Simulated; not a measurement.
# Er5Br: from a guess to a relaxed structure, part 2 of 2

Aim: relax a trial structure of Er5Br and see where it ends.

DFT PBE, scalar-relativistic, plane waves, PAW; 4f electrons in the core of a trivalent norm-conserving potential. Earlier steps stand in the parts before.

**4. Full relaxation**

The end of the coarse run is made exact in the group found at a tolerance of 0.06 Å and reduced to its primitive cell.

input.yaml

```yaml
crystal:
  lattice:
    - [6.4592833127, 0.0, 0.0]
    - [-3.2296416564, 5.593903439, 0.0]
    - [0.0, 0.0, 5.8019127312]
  atoms:
    - { symbol: Er, position: [0.0, 0.5, 0.5] }
    - { symbol: Er, position: [0.3333333333, 0.6666666667, 0.0] }
    - { symbol: Er, position: [0.6666666667, 0.3333333333, 0.0] }
    - { symbol: Er, position: [0.5, 0.0, 0.5] }
    - { symbol: Er, position: [0.5, 0.5, 0.5] }
    - { symbol: Br, position: [0.0, 0.0, 0.0] }
basis:
  ecutwfc: 770
kpoints:
  mp_grid: { grid: [6, 6, 8] }
hamiltonian:
  xc: pbe
  pseudopotentials:
    kind: paw
    paw: { Er: "pseudopotentials/pbe/nc/lanthanide_3plus/Er.nc.paw" }
scf:
  occupations: { method: gaussian, width: 0.1 }
output:
  forces: true
  stress: true
  eigenvalues: true
  write_density: true
  write_potential: true
  elf: true
  volumetric_format: npy
relax:
  adjacent_minimum: "off"
  f_tol: 0.01
  max_steps: 80
  cell: { stress_tol: 0.05 }
```

On the command line:

```console
dft run input.yaml --threads 1 --pin off --max-ram 2560MiB --backend cpu --events-out ev --progress --plain --runs-dir out
```

Output:

```text
Warning: RAYON_NUM_THREADS=1 ignored (pool sized by the plan → 1); use --threads N
Er: read from a norm-conserving record beside PAW files; such a site has no one-centre terms, and under a hybrid no exact exchange with its core (scaled_semilocal), whatever hamiltonian.pseudopotentials.frozen_core_exchange says
Engine: dft, x86_64-unknown-linux-gnu
Pseudopotentials: kind: paw
Pseudopotential: Er, nc, valence charge 11, recommended cutoff 761.918815 eV (normal), <dir>
Pseudopotential: Br, paw, valence charge 7, recommended cutoff 420 eV (normal), Br.paw
Functional definition: PBE
  parameter kappa = 0.804
  parameter beta = 0.06672455060314922
  exchange = pbe_x(kappa = kappa, mu = beta*pi^2/3)
  correlation = pbe_c(beta = beta)
Crystal: 6 atoms, lattice volume = 209.638 Å³
Basis set: ecut = 770 eV, 10185 PW (Γ), exchange–correlation on 120×120×108 points (8 copies of the dense FFT grid, shifted against one another)
Bands: 38, of which v1, the nominal top of the filled ones, is band 31 counted from 1 (30 counted from 0)
Symmetry: 24 space group operations
Space group: P6/mmm (ITA 191), of the structure as read, at distance tolerance 5.9e-5 Å
k-points: 35 of 288
Non-local potential: Er, projectors of the file, l = 0: 2, l = 1: 2, l = 2: 2, l = 3: 1
Non-local potential: Br, projectors of the file, l = 0: 2, l = 1: 2, l = 2: 2
PAW form: soft (Blöchl's): semilocal exchange-correlation on the pseudo side does not see the compensation charge
PAW one-centre angular grid: Br, 110 points (default); XC on 64 Gauss nodes
Initial density: superposition of atomic densities (chi_scale 0.1, normalization cell, long waves kept (reshape's long-wave potential 0.02 eV rms))
Initial wavefunctions: pseudopotential atomic-orbital guess
Functional: x = pbe(κ = 0.804, μ = 0.2195149727645171), c = pbe(β = 0.06672455060314922)
SCF iter   1: F=—  HF=-8933.504144 eV  |F-HF|=—  |Δ(HF+E_count)|=         —  Δρ=9.59e-2  dr2=9.31e1  ethr=3.10e-3  ⟨swp⟩=10.0  Hψ=7337  notcnv=0
preconditioner: auto → Kerker (q_TF=auto, 2.227 Å⁻¹)  [metal: Δε(μ)=0.004 eV  Ē_g=2.994 eV  σ=0.100 eV  W_gap=0.02  n_scr=40 (ndim 8)  ℏωp=12.0 eV  f_vac=0.000  D(μ)=11.96/eV (n_scr^D=130)]
SCF iter   2: F=—  HF=-8923.199144 eV  |F-HF|=—  |Δ(HF+E_count)|=    1.03e1  Δρ=2.09e-2  dr2=3.19e0  ethr=3.10e-3  ⟨swp⟩=4.7  Hψ=3269  notcnv=0  defer=14
SCF iter   3: F=—  HF=-8922.629007 eV  |F-HF|=—  |Δ(HF+E_count)|=   5.70e-1  Δρ=1.17e-2  dr2=1.15e0  ethr=3.10e-3  ⟨swp⟩=2.2  Hψ=1653  notcnv=0  defer=4
SCF iter   4: F=—  HF=-8922.342221 eV  |F-HF|=—  |Δ(HF+E_count)|=   2.87e-1  Δρ=3.17e-3  dr2=8.51e-2  ethr=1.86e-3  ⟨swp⟩=3.5  Hψ=1979  notcnv=0  defer=8
SCF iter   5: F=—  HF=-8922.329306 eV  |F-HF|=—  |Δ(HF+E_count)|=   1.29e-2  Δρ=1.30e-3  dr2=1.08e-2  ethr=1.37e-4  ⟨swp⟩=2.1  Hψ=1900  notcnv=0  defer=6
SCF iter   6: F=—  HF=-8922.328812 eV  |F-HF|=—  |Δ(HF+E_count)|=   4.94e-4  Δρ=3.45e-4  dr2=5.89e-4  ethr=1.74e-5  ⟨swp⟩=2.0  Hψ=1684  notcnv=0  defer=6
SCF iter   7: F=—  HF=-8922.328944 eV  |F-HF|=—  |Δ(HF+E_count)|=   1.32e-4  Δρ=1.02e-4  dr2=5.48e-5  ethr=9.50e-7  ⟨swp⟩=2.1  Hψ=1685  notcnv=0  defer=6
SCF iter   8: F=—  HF=-8922.329182 eV  |F-HF|=—  |Δ(HF+E_count)|=   2.38e-4  Δρ=2.59e-5  dr2=2.54e-6  ethr=8.84e-8  ⟨swp⟩=2.1  Hψ=1706  notcnv=0  defer=6
SCF iter   9: F=—  HF=-8922.329184 eV  |F-HF|=—  |Δ(HF+E_count)|=   1.68e-6  Δρ=7.46e-6  dr2=4.63e-7  ethr=4.10e-9  ⟨swp⟩=2.4  Hψ=1862  notcnv=0  defer=6
SCF iter  10: F=-8922.329184 eV  HF=-8922.329184 eV  |F-HF|=4.60e-9  |Δ(HF+E_count)|=   1.43e-8  Δρ=2.24e-6  dr2=3.13e-8  ethr=1.61e-10  ⟨swp⟩=19.7  Hψ=11949  notcnv=0
SCF 1 converged in 10 iterations: F = -8922.329184 eV  dr2 = 3.13e-8
relax step   1: F+E_penalty+E_count = -8922.32918381 eV  Δ(F+E_penalty+E_count) = +0.000e0 eV  max|allowed force component| = 2.544e-17 eV/Å  Δτ_max = 0.0000 Å  P = +0.144 GPa  Ω = 209.638 Å³  (10 SCF iters, dr2 threshold 1.00e-7 eV, accepted)
Crystal: 6 atoms, lattice volume = 210.457 Å³
Basis set: ecut = 770 eV, 10221 PW (Γ), exchange–correlation on 120×120×108 points (8 copies of the dense FFT grid, shifted against one another)
Initial density: handed on by an earlier stage of this run
Initial wavefunctions: those handed on with the density
iter 1 solved again at ethr=4.89e-6 eV; its pass at ethr=3.10e-3 eV (dr2=3.03e-3 eV) is discarded
SCF iter   1: F=—  HF=-8922.331723 eV  |F-HF|=—  |Δ(HF+E_count)|=         —  Δρ=5.78e-4  dr2=3.02e-3  ethr=4.89e-6  ⟨swp⟩=2.8  Hψ=6745  notcnv=0
preconditioner: auto → Kerker (q_TF=auto, 2.226 Å⁻¹)  [metal: Δε(μ)=0.008 eV  Ē_g=2.664 eV  σ=0.100 eV  W_gap=0.04  n_scr=40 (ndim 8)  ℏωp=11.4 eV  f_vac=0.000  D(μ)=11.92/eV (n_scr^D=130)]
SCF iter   2: F=—  HF=-8922.331293 eV  |F-HF|=—  |Δ(HF+E_count)|=   4.30e-4  Δρ=2.50e-4  dr2=6.44e-4  ethr=4.87e-6  ⟨swp⟩=1.8  Hψ=1493  notcnv=0
SCF iter   3: F=—  HF=-8922.331152 eV  |F-HF|=—  |Δ(HF+E_count)|=   1.41e-4  Δρ=9.82e-5  dr2=1.11e-4  ethr=1.04e-6  ⟨swp⟩=2.0  Hψ=1611  notcnv=0
SCF iter   4: F=—  HF=-8922.331341 eV  |F-HF|=—  |Δ(HF+E_count)|=   1.90e-4  Δρ=4.01e-5  dr2=7.96e-6  ethr=1.79e-7  ⟨swp⟩=2.0  Hψ=1668  notcnv=0
SCF iter   5: F=—  HF=-8922.331341 eV  |F-HF|=—  |Δ(HF+E_count)|=   3.36e-7  Δρ=1.11e-5  dr2=5.03e-7  ethr=1.28e-8  ⟨swp⟩=2.0  Hψ=2260  notcnv=0
SCF iter   6: F=-8922.331341 eV  HF=-8922.331341 eV  |F-HF|=3.18e-8  |Δ(HF+E_count)|=   2.73e-7  Δρ=3.76e-6  dr2=4.61e-8  ethr=7.82e-10  ⟨swp⟩=14.2  Hψ=11087  notcnv=0
SCF 2 converged in 6 iterations: F = -8922.331341 eV  dr2 = 4.61e-8
relax step   2: F+E_penalty+E_count = -8922.33134131 eV  Δ(F+E_penalty+E_count) = -2.157e-3 eV  max|allowed force component| = 1.850e-17 eV/Å  Δτ_max = 0.0000 Å  P = +0.019 GPa  Ω = 210.457 Å³  energy of the carried Pulay correction = -2.477e-5 eV  (6 SCF iters, dr2 threshold 4.85e-7 eV, accepted)
Crystal: 6 atoms, lattice volume = 210.548 Å³
Basis set: ecut = 770 eV, 10257 PW (Γ), exchange–correlation on 120×120×108 points (8 copies of the dense FFT grid, shifted against one another)
iter 1 solved again at ethr=1.78e-6 eV; its pass at ethr=3.10e-3 eV (dr2=1.11e-3 eV) is discarded
SCF iter   1: F=—  HF=-8922.331662 eV  |F-HF|=—  |Δ(HF+E_count)|=         —  Δρ=3.41e-4  dr2=1.19e-3  ethr=1.78e-6  ⟨swp⟩=3.4  Hψ=6968  notcnv=0
preconditioner: auto → Kerker (q_TF=auto, 2.225 Å⁻¹)  [metal: Δε(μ)=0.011 eV  Ē_g=2.657 eV  σ=0.100 eV  W_gap=0.06  n_scr=28 (ndim 8)  ℏωp=11.4 eV  f_vac=0.000  D(μ)=11.95/eV (n_scr^D=130)]
SCF iter   2: F=—  HF=-8922.331523 eV  |F-HF|=—  |Δ(HF+E_count)|=   1.39e-4  Δρ=1.21e-4  dr2=1.21e-4  ethr=1.78e-6  ⟨swp⟩=1.8  Hψ=1452  notcnv=0
SCF iter   3: F=—  HF=-8922.331506 eV  |F-HF|=—  |Δ(HF+E_count)|=   1.72e-5  Δρ=4.65e-5  dr2=1.74e-5  ethr=1.95e-7  ⟨swp⟩=2.0  Hψ=1538  notcnv=0
SCF iter   4: F=—  HF=-8922.331721 eV  |F-HF|=—  |Δ(HF+E_count)|=   2.15e-4  Δρ=1.79e-5  dr2=1.42e-6  ethr=2.81e-8  ⟨swp⟩=2.1  Hψ=1775  notcnv=0
SCF iter   5: F=—  HF=-8922.331721 eV  |F-HF|=—  |Δ(HF+E_count)|=   1.62e-7  Δρ=7.47e-6  dr2=3.29e-7  ethr=2.28e-9  ⟨swp⟩=2.0  Hψ=2087  notcnv=0
SCF iter   6: F=-8922.331721 eV  HF=-8922.331721 eV  |F-HF|=3.29e-10  |Δ(HF+E_count)|=   2.77e-8  Δρ=3.18e-6  dr2=2.53e-8  ethr=8.11e-11  ⟨swp⟩=11.1  Hψ=10669  notcnv=0
SCF 3 converged in 6 iterations: F = -8922.331721 eV  dr2 = 2.53e-8
relax step   3: F+E_penalty+E_count = -8922.33172070 eV  Δ(F+E_penalty+E_count) = -3.794e-4 eV  max|allowed force component| = 1.619e-17 eV/Å  Δτ_max = 0.0000 Å  P = -0.003 GPa  Ω = 210.548 Å³  energy of the carried Pulay correction = -2.710e-5 eV  (6 SCF iters, dr2 threshold 5.03e-8 eV, accepted)
Initial wavefunctions: pseudopotential atomic-orbital guess (no wavefunctions were taken with the density)
iter 1 solved again at ethr=1.17e-6 eV; its pass at ethr=3.10e-3 eV (dr2=7.26e-4 eV) is discarded
SCF iter   1: F=—  HF=-8922.331533 eV  |F-HF|=—  |Δ(HF+E_count)|=         —  Δρ=7.28e-6  dr2=2.88e-8  ethr=1.17e-6  ⟨swp⟩=4.1  Hψ=10359  notcnv=0
eigensolver tolerance schedule: the retry pair's looser diagonalisation over-reported the residual by 25208.26 of it (diagonalisation noise at an unbounded share of the residual, at the tolerance the schedule requests for it); recorded, not acted on — ethr = c·dr2/N_el stays at c = 1.0e-1
preconditioner: auto → Kerker (q_TF=auto, 2.225 Å⁻¹)  [metal: Δε(μ)=0.011 eV  Ē_g=2.656 eV  σ=0.100 eV  W_gap=0.06  n_scr=28 (ndim 8)  ℏωp=11.4 eV  f_vac=0.000  D(μ)=11.95/eV (n_scr^D=130)]
SCF iter   2: F=—  HF=-8922.331760 eV  |F-HF|=—  |Δ(HF+E_count)|=   2.27e-4  Δρ=3.90e-6  dr2=1.09e-8  ethr=4.65e-11  ⟨swp⟩=4.9  Hψ=4095  notcnv=0
SCF iter   3: F=—  HF=-8922.331760 eV  |F-HF|=—  |Δ(HF+E_count)|=   1.43e-8  Δρ=8.40e-7  dr2=1.80e-9  ethr=1.76e-11  ⟨swp⟩=2.0  Hψ=1647  notcnv=0
SCF iter   4: F=—  HF=-8922.331760 eV  |F-HF|=—  |Δ(HF+E_count)|=   1.75e-9  Δρ=3.03e-7  dr2=3.69e-10  ethr=2.90e-12  ⟨swp⟩=2.0  Hψ=1655  notcnv=0
SCF iter   5: F=—  HF=-8922.331760 eV  |F-HF|=—  |Δ(HF+E_count)|=  2.93e-10  Δρ=1.01e-7  dr2=7.04e-11  ethr=1.00e-12  ⟨swp⟩=2.0  Hψ=1632  notcnv=0
SCF iter   6: F=-8922.331760 eV  HF=-8922.331760 eV  |F-HF|=9.09e-12  |Δ(HF+E_count)|=  7.28e-12  Δρ=3.69e-8  dr2=1.25e-11  ethr=1.00e-12  ⟨swp⟩=9.1  Hψ=6895  notcnv=0
SCF 4 converged in 6 iterations: F = -8922.331760 eV  dr2 = 1.25e-11
relax step   4: F+E_penalty+E_count = -8922.33175980 eV  Δ(F+E_penalty+E_count) = -3.909e-5 eV  max|allowed force component| = 2.005e-17 eV/Å  Δτ_max = 0.0000 Å  P = -0.002 GPa  Ω = 210.548 Å³  stress off target by 3.88e-3 GPa  SCF on the basis re-selected at this cell (its energy is not comparable with the rows above)  (6 SCF iters)
basis re-selected at this cell: Δ(F+E_penalty+E_count) = -3.909e-5 eV, ΔP = +0.001 GPa vs the last step (what re-selecting the basis moved, of the pressure what is left beyond the Pulay correction that the steps carried, after the strain that the cell walked since its last selection, with what the two solves' SCF thresholds leave and, on support functions, any second-order correction that the steps lacked; it is no measure of the basis error at this ecutwfc). This SCF's stress stands 3.88e-3 GPa from its target on what of the cell is left free (relax.cell.stress_tol is 5.00e-2 GPa) and its largest allowed force component is 2.00e-17 eV/Å (relax.f_tol is 1.00e-2 eV/Å): within both
SCF converged after 6 iterations
Free energy (F): -8922.331760 eV
Harris-Foulkes:  -8922.331760 eV  (|F-HF|=9.09e-12)
Internal energy: -8922.271992 eV  (E = F + TS)
E sigma→0 (E₀):  -8922.301876 eV
Entropy (-TS):   -0.059768 eV (-9.961 meV/atom)
Fermi energy:    7.904485 eV
--- Per-component energies (eV) ---
  E_band       = -848.074808
  E_kinetic    = 1644.340031
  E_local      = -3794.815861  (includes V_loc(G=0)·N_el)
  E_nonlocal   = 41.779694
  E_hartree    = 1202.852921
  E_xc         = -1825.734952
  E_vxc        = -1133.080588  (∫ρ·V_xc dr)
  E_paw        = -2247.019659  (= ΣΔE_a)
  E_vpaw       = -12.003978  (= ΣTr[D̂ρ^β])
  E_aug_tail   = 0.000000  (compensation charges beyond the density's cutoff)
  E_ewald      = -3943.674166
  E_smearing   = -0.059768  (= −TS)
  E_closure    = 0.000000  (closes the sum)
  Σ components = -8922.331760   (vs F -8922.331760, Δ=0.00e0)
--- Forces (eV/Å), atoms counted from 1 ---
  atom   1  Er     0.00000000     0.00000000     0.00000000
  atom   2  Er     0.00000000    -0.00000000     0.00000000
  atom   3  Er    -0.00000000     0.00000000    -0.00000000
  atom   4  Er     0.00000000     0.00000000     0.00000000
  atom   5  Er     0.00000000     0.00000000     0.00000000
  atom   6  Br    -0.00000000     0.00000000     0.00000000
  max |Σ_I F_I| component: 1.85e-17 eV/Å
--- Stress (GPa, compression-positive) ---
       -0.003885       0.000000       0.000000
        0.000000      -0.003885       0.000000
        0.000000       0.000000       0.000654
  P = ⅓ Tr σ = -0.0024 GPa (-0.024 kbar)
--- Band table (eV; the first three rows and the last of 35) ---
  k-point 0: bands = ["-43.6265", "-43.6161", "-43.2615", "-43.1992", "-43.1992", "-17.5639", "-17.5505", "-17.4939", "-17.4939", "-17.4295", "-17.4295", "-17.3518", "-17.3293", "-17.3293", "-16.9778", "-16.9778", "-16.9661", "-16.9117", "-16.6814", "-16.6814", "-7.3179", "3.0689", "4.0888", "4.0888", "4.6549", "5.9375", "6.8715", "6.8715", "7.0970", "7.1712", "7.7099", "7.7099", "7.7208", "7.8963", "7.8963", "8.6837", "8.6837", "9.4979"]
  k-point 1: bands = ["-43.6263", "-43.6161", "-43.2617", "-43.1992", "-43.1992", "-17.5903", "-17.5321", "-17.4997", "-17.4997", "-17.4255", "-17.4255", "-17.3329", "-17.3329", "-17.3241", "-16.9714", "-16.9714", "-16.9661", "-16.9325", "-16.6819", "-16.6819", "-7.3171", "3.1450", "4.0810", "4.0810", "4.6281", "5.9215", "6.6929", "6.8041", "6.8041", "7.1963", "7.7992", "7.7992", "7.9388", "7.9388", "8.2989", "8.7226", "8.7226", "9.2911"]
  k-point 2: bands = ["-43.6260", "-43.6161", "-43.2621", "-43.1992", "-43.1992", "-17.6381", "-17.5131", "-17.5131", "-17.4815", "-17.4142", "-17.4142", "-17.3433", "-17.3433", "-17.2729", "-16.9888", "-16.9661", "-16.9564", "-16.9564", "-16.6833", "-16.6833", "-7.3154", "3.3341", "4.0626", "4.0626", "4.6151", "5.8281", "6.1730", "6.6587", "6.6587", "7.4230", "8.0539", "8.0539", "8.0650", "8.0650", "8.7600", "8.7600", "8.8905", "9.0808"]
  k-point 34: bands = ["-43.6208", "-43.6208", "-43.2310", "-43.2310", "-43.1992", "-17.5431", "-17.4612", "-17.4612", "-17.4586", "-17.4586", "-17.3654", "-17.3011", "-17.2053", "-17.2053", "-17.0121", "-17.0121", "-17.0117", "-17.0117", "-16.9373", "-16.7734", "-7.3045", "3.8737", "3.8737", "4.2970", "5.6497", "5.6497", "6.2266", "6.2266", "7.1384", "7.6686", "8.1863", "8.1863", "8.1910", "8.1910", "8.2194", "8.4701", "8.9529", "8.9529"]
--- Relaxed structure (3 steps of the walk, 3 accepted, 1 SCFs on fresh bases) ---
  F+E_penalty+E_count = -8922.33175980 eV   max|allowed force component| = 2.005e-17 eV/Å   (the final SCF, on the basis selected at the relaxed cell)
  cell:  # Å, volume = 210.5475 Å³
    - [6.444821907281305, 2.880309490522147e-11, 0.0]
    - [-3.2224109536655967, 5.5813794945576864, 0.0]
    - [0.0, 0.0, 5.853258212772098]
  atoms:
    - { symbol: Er, position: [0.0, 0.5, 0.5000000000000001] }
    - { symbol: Er, position: [0.3333333333333333, 0.6666666666666666, 0.0] }
    - { symbol: Er, position: [0.6666666666666667, 0.3333333333333333, 0.0] }
    - { symbol: Er, position: [0.5, 0.0, 0.5000000000000001] }
    - { symbol: Er, position: [0.5, 0.49999999999999994, 0.5000000000000001] }
    - { symbol: Br, position: [5.431576550293238e-36, 7.172726691477437e-37, 0.0] }
```

Run time: 6.6 min. Hardware: 1 thread of Intel Xeon at 2.50GHz (Skylake/Cascade Lake), shared host; peak memory 0.86 GiB.

The steps of the relaxation:

| step | E - E(step 1) (eV/cell) | largest force component (eV/Å) | pressure (GPa) | volume (Å³) |
| --- | --- | --- | --- | --- |
| 1 | 0.0000 | 0.0000 | 0.14 | 209.64 |
| 2 | -0.0022 | 0.0000 | 0.02 | 210.46 |
| 3 | -0.0025 | 0.0000 | 0.00 | 210.55 |
| 4 | -0.0026 | 0.0000 | 0.00 | 210.55 |

Step 1 is the start. Step 4 repeats the geometry before it on a plane-wave basis chosen anew for that cell, so its energy need not be comparable with the rows above.

|  | before | after | change |
| --- | --- | --- | --- |
| a (Å) | 6.459 | 6.445 | -0.2 % |
| b (Å) | 6.459 | 6.445 | -0.2 % |
| c (Å) | 5.802 | 5.853 | +0.9 % |
| volume (Å³/atom) | 34.94 | 35.09 | +0.4 % |
| shortest distance (Å) | 3.230 | 3.222 | -0.2 % |
| space group (0.01 Å) | P6/mmm | P6/mmm | same |

The run keeps the 24 symmetry operations of the start, so it could not have lowered the symmetry.

Density in a lattice plane of the grid's cell (edges 6.44 and 6.44 Å, at 0.000 of the third edge), which holds Er and Br.

Ten even steps from ' ' (0.06 e/Å³) to '@' (3.19 e/Å³):
```
..::::..                                ..--::..
--::..                                  ::------
....                ....                ..::::::
              ..--++++--..                ....  
            ::**@@@@@@**::                      
          ::##@@++**@@**..                      
        ..++@@**==%%%%--                        
        ::**@@@@@@%%--..                        
        ::==####++::                            
          ..::....              ....::..        
                              ::++####==::      
                          ..--%%@@@@@@**::      
                          --%%%%==**@@++..      
                        ..**@@**++@@##::        
                        ::**@@@@@@**::          
    ....                ..--++++--..            
..::::::..                ....                ..
--------::                                  ..::
....::--..                                ..::::
  ..--::..                              ..::--..
```
Columns run along the first of these edges and rows up along the second, over one cell in 24 and 20 even steps from the bottom left corner. Atoms in the plane (fractional): Er at (0.33, 0.67), Er at (0.67, 0.33), Br at (0.00, 0.00).

ELF in the same plane.

Ten even steps from '0' (0.01) to '9' (0.87):
```
049974112233332212589930
799742111111111112689976
987410001344210013689999
753100158998510012478888
321002799899720012345654
111027972389510111122221
221149830598312221111111
431169967983124310000012
531269999621343101111013
531136764113431146763113
531011110134312699996213
421000001342138976996113
211111112221389503894112
112222111101598327972011
345654321002799899720012
788887421001589985100135
999998631001244310001478
767998621111111111124799
003998521223333221147994
005996312345554321369950
```
Columns run along the first of these edges and rows up along the second, over one cell in 24 and 20 even steps from the bottom left corner. Atoms in the plane (fractional): Er at (0.33, 0.67), Er at (0.67, 0.33), Br at (0.00, 0.00).

Both are smooth fields of the valence electrons: close to the nuclei they are not physical.

The highest ELF values outside the cores: 0.89 in the shell around Br, 0.8 Å from Br; 0.66 between the atoms, 2.0 Å from Er.

**5. Changed: dispersion d4**

input.yaml

```yaml
crystal:
  lattice:
    - [6.4448219073, 0.0, 0.0]
    - [-3.2224109537, 5.5813794946, 0.0]
    - [0.0, 0.0, 5.8532582128]
  atoms:
    - { symbol: Er, position: [0.0, 0.5, 0.5] }
    - { symbol: Er, position: [0.3333333333, 0.6666666667, 0.0] }
    - { symbol: Er, position: [0.6666666667, 0.3333333333, 0.0] }
    - { symbol: Er, position: [0.5, 0.0, 0.5] }
    - { symbol: Er, position: [0.5, 0.5, 0.5] }
    - { symbol: Br, position: [0.0, 0.0, 0.0] }
basis:
  ecutwfc: 770
kpoints:
  mp_grid: { grid: [6, 6, 8] }
hamiltonian:
  xc: pbe
  pseudopotentials:
    kind: paw
    paw: { Er: "pseudopotentials/pbe/nc/lanthanide_3plus/Er.nc.paw" }
  dispersion: d4
scf:
  occupations: { method: gaussian, width: 0.1 }
output:
  forces: true
  eigenvalues: true
  stress: true
```

On the command line:

```console
dft run input.yaml --threads 1 --pin off --max-ram 2560MiB --backend cpu --events-out ev --progress --plain --runs-dir out
```

Output, shortened:

```text
Warning: RAYON_NUM_THREADS=1 ignored (pool sized by the plan → 1); use --threads N
Er: read from a norm-conserving record beside PAW files; such a site has no one-centre terms, and under a hybrid no exact exchange with its core (scaled_semilocal), whatever hamiltonian.pseudopotentials.frozen_core_exchange says
[...]
Pseudopotentials: kind: paw
Pseudopotential: Er, nc, valence charge 11, recommended cutoff 761.918815 eV (normal), <dir>
[...]
  atom   3  Er     0.00000000     0.00000000     0.00000000
  atom   4  Er     0.00000000    -0.00000000     0.00000000
  atom   5  Er     0.00000000     0.00000000     0.00000000
  atom   6  Br     0.00000000    -0.00000000     0.00000000
[...]
--- Stress (GPa, compression-positive) ---
       -0.820458      -0.000000       0.000000
       -0.000000      -0.820458       0.000000
        0.000000       0.000000      -0.824315
  P = ⅓ Tr σ = -0.8217 GPa (-8.217 kbar)
--- Band table (eV; the first three rows and the last of 35) ---
[...]
```

It took 1.7 min on 1 thread of Intel Xeon at 2.50GHz (Skylake/Cascade Lake), shared host; peak memory 0.83 GiB.

| run | ending | energy change | pressure (GPa) | gap (eV) | force (eV/Å) | cycles | time |
| --- | --- | --- | --- | --- | --- | --- | --- |
| step 4 | converged | 0 | 0.0 | 0.00 | 0.00 | - | 6.6 min |
| variant | converged | -176.8 meV/atom (offset of the dispersion model) | -0.8 | 0.00 | 0.00 | 10 | 1.7 min |

Changing the dispersion term moves the energy by -176.8 meV/atom, and the pressure goes from 0.0 to -0.8 GPa. The dispersion term adds attraction between atoms and pulls the pressure down.

**6. Results**

The summary covers parts 1 to 2. Changes of volume or cell count from the first structure of part 1.

| quantity | value |
| --- | --- |
| symmetry at the end (tolerance 0.05 Å) | space group P6/mmm (No. 191) |
| conventional cell | a = 6.445 Å, b = 6.445 Å, c = 5.853 Å, α = 90.00°, β = 90.00°, γ = 120.00° |
| volume | 35.09 Å³/atom |
| energy over the elements | +0.48 eV/atom |
| gap on the mesh | none (metal) |

**Reading.** The space group P6/mmm (No. 191) is kept, and the volume per atom grows by 31.7 % from the first guess. With a positive formation energy it can't be a ground state. No finished test with a distortion of lower symmetry is shown, so the end may be a saddle point. The runs treat Er without spin-orbit coupling. The lanthanide's 4f electrons sit in the core of its potential, so it is trivalent by construction and shows no f bands or moments.

